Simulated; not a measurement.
# C₂H₄BClO: one molecule under many settings, part 2 of 2

Gaussian basis; the settings change from run to run. The steps go on from the part before.

## (7) r2SCAN0/cc-pVTZ-DK

This run has relativity set to none.

Input file in.yaml:

```yaml
crystal:
  periodic: [false, false, false]
  atoms:
    - {symbol: Cl, position_ang: [-1.971145, -0.933532, 0.931444]}
    - {symbol: C, position_ang: [-0.871083, 0.121361, 0.030995]}
    - {symbol: C, position_ang: [0.550954, 0.254658, 0.573893]}
    - {symbol: B, position_ang: [0.857101, -0.325333, -0.860392]}
    - {symbol: O, position_ang: [-0.461646, -0.476262, -1.205952]}
    - {symbol: H, position_ang: [-1.413603, 1.046307, -0.159512]}
    - {symbol: H, position_ang: [0.757027, -0.415099, 1.408496]}
    - {symbol: H, position_ang: [0.863477, 1.265604, 0.834462]}
    - {symbol: H, position_ang: [1.777418, -0.584104, -1.570535]}
basis:
  gaussian: {orbitals: cc-pVTZ-DK}
hamiltonian: {xc: {name: r2SCAN0}, pseudopotentials: {relativity: none}}
output: {forces: true}
```

Launch:

```
dft run in.yaml --threads 2 --pin off --events-out ev --progress --plain --max-ram 4352MiB
```

Standard output, cut to the lines that bear on the results:

```text
Functional definition: r2SCAN0
  name "r2SCAN0"
  cite "Bursch, Neugebauer, Ehlert & Grimme, J. Chem. Phys. 156, 134105 (2022) doi:10.1063/5.0086040"
  cite "Furness, Kaplan, Ning, Perdew & Sun, J. Phys. Chem. Lett. 11, 8208 (2020) doi:10.1021/acs.jpclett.0c02405"
  cite "Furness, Kaplan, Ning, Perdew & Sun, J. Phys. Chem. Lett. 11, 9248 (2020) doi:10.1021/acs.jpclett.0c03077"
  parent r2scan
[...]
1274 factors; their error is unknown
[...]
mean field -17372.82691917 eV, -638.4396135544 hartree, gradient 4.7e-5 eV, S^2 0.000000; 0 other end points of the search recorded, 0 dependent functions left out
[...]
reference -17372.82692779 eV, -638.4396138711 hartree; 23, 23 occupied and 187, 187 virtual orbitals, 1274 factors
WARN: the results are in doubt because the basis set is contracted for relativity, which is off
Total energy: -17372.82692779 eV, -638.4396138711 hartree
Atom 0 at    -1.971145    -0.933532     0.931444 Å, force    -0.025298    -0.044329     0.018463 eV/Å
Atom 1 at    -0.871083     0.121361     0.030995 Å, force     0.062110     0.197114    -0.150094 eV/Å
Atom 2 at     0.550954     0.254658     0.573893 Å, force     0.050685     0.017124     0.107069 eV/Å
Atom 3 at     0.857101    -0.325333    -0.860392 Å, force    -0.092601    -0.033848    -0.076255 eV/Å
Atom 4 at    -0.461646    -0.476262    -1.205952 Å, force     0.116933     0.058072     0.162819 eV/Å
Atom 5 at    -1.413603     1.046307    -0.159512 Å, force     0.097147    -0.176222     0.028872 eV/Å
Atom 6 at     0.757027    -0.415099     1.408496 Å, force    -0.042013     0.107352    -0.138358 eV/Å
Atom 7 at     0.863477     1.265604     0.834462 Å, force    -0.059390    -0.162187    -0.042850 eV/Å
Atom 8 at     1.777418    -0.584104    -1.570535 Å, force    -0.107574     0.036924     0.090334 eV/Å
Dipole moment:     0.295505     0.343046     0.113628 e Å
In doubt: the basis set is contracted for relativity, which is off
```

It took 9 s on 2 threads of Arm Neoverse V2, shared host; peak memory 0.55 GiB.

Largest force 0.255 eV/Å, dipole 2.24 D. The log holds a warning on this run.

## (8) rPW86-PBE/aug-pcseg-2

Options: charge +1, multiplicity 2.

Changes to in.yaml since step 7:

```diff
@@ -13,4 +13,5 @@
 basis:
-  gaussian: {orbitals: cc-pVTZ-DK}
-hamiltonian: {xc: {name: r2SCAN0}, pseudopotentials: {relativity: none}}
-output: {forces: true}
+  gaussian: {orbitals: aug-pcseg-2}
+total_charge: 1
+magnetization: {spin_polarized: true, initial_magnetization: 1}
+hamiltonian: {xc: {name: rPW86-PBE}}
```

Same command.

Standard output:

```text
Functional definition: rPW86-PBE
  name "rPW86-PBE"
  cite "Murray, Lee & Langreth, J. Chem. Theory Comput. 5, 2754 (2009) doi:10.1021/ct900365q"
  cite "Perdew, Burke & Ernzerhof, Phys. Rev. Lett. 77, 3865 (1996) doi:10.1103/PhysRevLett.77.3865"
  parent pbe
  exchange = rpw86_x
  correlation = pbe_c
1362 factors; their error is unknown
mean field evaluation 1: about -17365.8869 eV, gradient 8.5e1 eV
mean field evaluation 2: about -16972.8674 eV, gradient 2.6e2 eV
mean field evaluation 4: about -17377.4073 eV, gradient 6.9e1 eV
mean field evaluation 8: about -17398.5693 eV, gradient 7.8e-1 eV
mean field evaluation 16: about -17398.5078 eV, gradient 4.9e-3 eV
mean field evaluation 32: about -17397.2329 eV, gradient 1.3e1 eV
mean field -17398.50782413 eV, -639.3833694045 hartree, gradient 6.0e-6 eV, S^2 0.751985; 6 other end points of the search recorded, 0 dependent functions left out
reference -17398.50796059 eV, -639.3833744196 hartree; 23, 22 occupied and 303, 304 virtual orbitals, 1362 factors
Total energy: -17398.50796059 eV, -639.3833744196 hartree
```

Wall time 50 s (2 threads of Arm Neoverse V2, shared host); peak memory 1 GiB.

⟨S²⟩ 0.752.

## (9) r2SCAN50/6-31++G**

Options: D3(BJ) dispersion.

Changes to in.yaml since step 8:

```diff
@@ -13,5 +13,4 @@
 basis:
-  gaussian: {orbitals: aug-pcseg-2}
-total_charge: 1
-magnetization: {spin_polarized: true, initial_magnetization: 1}
-hamiltonian: {xc: {name: rPW86-PBE}}
+  gaussian: {orbitals: "6-31++G**"}
+hamiltonian: {xc: {name: r2SCAN50}, dispersion: d3bj}
+output: {forces: true}
```

The command is unchanged.

Standard output, cut to the lines that bear on the results:

```text
Warning: the engine holds no damping parameters fitted to this dispersion correction and functional, so the run takes those fitted to r2scan50 beside the three-body term, which d3bj leaves out (hamiltonian.dispersion, under Limitations)
Functional definition: r2SCAN50
  name "r2SCAN50"
  cite "Bursch, Neugebauer, Ehlert & Grimme, J. Chem. Phys. 156, 134105 (2022) doi:10.1063/5.0086040"
  cite "Furness, Kaplan, Ning, Perdew & Sun, J. Phys. Chem. Lett. 11, 8208 (2020) doi:10.1021/acs.jpclett.0c02405"
  cite "Furness, Kaplan, Ning, Perdew & Sun, J. Phys. Chem. Lett. 11, 9248 (2020) doi:10.1021/acs.jpclett.0c03077"
  parent r2scan
[...]
1095 factors; integrals over basis functions are off by at most 9.4e-4 eV
[...]
mean field -17380.59900901 eV, -638.7252325880 hartree, gradient 5.6e-5 eV, S^2 0.000000; 0 other end points of the search recorded, 0 dependent functions left out
[...]
reference -17380.59902877 eV, -638.7252333141 hartree; 23, 23 occupied and 100, 100 virtual orbitals, 1095 factors
Total energy: -17380.66322770 eV, -638.7275925813 hartree
Atom 0 at    -1.971145    -0.933532     0.931444 Å, force     0.134759     0.084721    -0.112476 eV/Å
Atom 1 at    -0.871083     0.121361     0.030995 Å, force     0.068921    -0.013280    -0.357539 eV/Å
Atom 2 at     0.550954     0.254658     0.573893 Å, force    -0.034758     0.007027     0.109785 eV/Å
Atom 3 at     0.857101    -0.325333    -0.860392 Å, force    -0.216835    -0.076027    -0.189502 eV/Å
Atom 4 at    -0.461646    -0.476262    -1.205952 Å, force     0.206252     0.265880     0.622917 eV/Å
Atom 5 at    -1.413603     1.046307    -0.159512 Å, force     0.141447    -0.239552     0.030118 eV/Å
Atom 6 at     0.757027    -0.415099     1.408496 Å, force    -0.044438     0.121057    -0.177403 eV/Å
Atom 7 at     0.863477     1.265604     0.834462 Å, force    -0.082409    -0.202065    -0.070844 eV/Å
Atom 8 at     1.777418    -0.584104    -1.570535 Å, force    -0.172939     0.052240     0.144945 eV/Å
Dipole moment:     0.347779     0.375085     0.140380 e Å
```

It took 5.5 s on 2 threads of Arm Neoverse V2, shared host; peak memory 0.27 GiB.

Largest force 0.708 eV/Å, dipole 2.55 D.

## (10) B97M-V/cc-pVTZ-DK

Options: a point charge of 1.00 e beside it.

Changes to in.yaml since step 9:

```diff
@@ -13,4 +13,4 @@
 basis:
-  gaussian: {orbitals: "6-31++G**"}
-hamiltonian: {xc: {name: r2SCAN50}, dispersion: d3bj}
+  gaussian: {orbitals: cc-pVTZ-DK, point_charges: [{charge: 1.00, position_ang: [5.687, 0.616, 0.598]}]}
+hamiltonian: {xc: {name: B97M-V}}
 output: {forces: true}
```

Launched as before.

Standard output, cut to the lines that bear on the results:

```text
Functional definition: B97M-V
  name "B97M-V"
  cite "Mardirossian & Head-Gordon, J. Chem. Phys. 142, 074111 (2015) doi:10.1063/1.4907719"
  cite "Becke, J. Chem. Phys. 107, 8554 (1997) doi:10.1063/1.475007"
  cite "Vydrov & Van Voorhis, J. Chem. Phys. 133, 244103 (2010) doi:10.1063/1.3521275"
  # Of w^i u^j: cxij and so on, Table III.
[...]
  gx(w, u) = cx00 + cx01*u + cx02*u^2 + (cx10 + cx11*u)*w
  gss(w, u) = css00 + css02*u^2 + css10*w + (css32*w^3 + css42*w^4)*u^2
  gos(w, u) = cos00 + cos01*u + cos03*u^3 + cos10*w + cos32*w^3*u^2
[...]
      + integral(e_c_pw_mod_opposite_spin*gos(b97_w_opposite, b97_u_opposite)) + vv10(b, c)
1228 factors; their error is unknown
[...]
mean field -17424.95575878 eV, -640.3553130759 hartree, gradient 5.5e-5 eV, S^2 0.000000; 0 other end points of the search recorded, 0 dependent functions left out
[...]
Total energy: -17424.95581344 eV, -640.3553150846 hartree
Relativity: scalar
Atom 0 at    -1.971145    -0.933532     0.931444 Å, force     0.085740    -0.005153    -0.019221 eV/Å
Atom 1 at    -0.871083     0.121361     0.030995 Å, force    -0.227891     0.316307     0.169740 eV/Å
Atom 2 at     0.550954     0.254658     0.573893 Å, force     0.235066    -0.003698     0.068261 eV/Å
Atom 3 at     0.857101    -0.325333    -0.860392 Å, force    -0.493926    -0.012302     0.012807 eV/Å
Atom 4 at    -0.461646    -0.476262    -1.205952 Å, force     0.449152    -0.073268    -0.135208 eV/Å
Atom 5 at    -1.413603     1.046307    -0.159512 Å, force     0.166919    -0.211457     0.023339 eV/Å
Atom 6 at     0.757027    -0.415099     1.408496 Å, force    -0.103337     0.131914    -0.119327 eV/Å
Atom 7 at     0.863477     1.265604     0.834462 Å, force    -0.110773    -0.142346    -0.001476 eV/Å
Atom 8 at     1.777418    -0.584104    -1.570535 Å, force     0.007070     0.016509     0.018444 eV/Å
Dipole moment:     0.033003     0.287939     0.122689 e Å
```

It took 14 s on 2 threads of Arm Neoverse V2, shared host; peak memory 0.32 GiB.

Largest force 0.494 eV/Å, dipole 1.51 D.

## (11) All runs side by side

| level | charge | multiplicity | geometry | functions | energy (eV) | time |
| --- | --- | --- | --- | --- | --- | --- |
| PBE-QIDH/aug-cc-pVDZ | 0 | 1 | shaken | 155 | -17371.828 | 9 s |
| SPW92/def2-TZVP | 0 | 1 | shaken | 185 | -17303.543 | 1.4 s |
| PBE-QIDH/def2-SVPD | 0 | 1 | relaxed, point charge | 142 | -17364.416 | 2.8 s |
| RPBE/STO-3G | 1 | 2 | relaxed | 33 | -17178.590 | 3.8 s |
| B2PLYP/def2-mTZVPP | 0 | 1 | relaxed | 128 | -17378.905 | 8.5 s |
| r2SCAN0/cc-pVTZ-DK | 0 | 1 | relaxed | 210 | -17372.827 | 9 s |
| rPW86-PBE/aug-pcseg-2 | 1 | 2 | relaxed | 326 | -17398.508 | 50 s |
| r2SCAN50/6-31++G** | 0 | 1 | relaxed | 123 | -17380.663 | 5.5 s |
| B97M-V/cc-pVTZ-DK | 0 | 1 | relaxed, point charge | 210 | -17424.956 | 14 s |

## (12) Summary of results

What follows sums up all 2 parts.

| quantity | value |
| --- | --- |
| runs | 9 |
| quickest | SPW92/def2-TZVP, 1.4 s |
| slowest | rPW86-PBE/aug-pcseg-2, 50 s |
| spread of total energies, same state and geometry | 7.8 eV |
| dipole, same state and geometry | 2.21 to 2.55 D |

What this shows: rPW86-PBE/aug-pcseg-2 took 36 times as long as SPW92/def2-TZVP. The jobs differ in tasks and options as well as level. The totals spread over 8 eV; they can't be compared across methods or bases. 
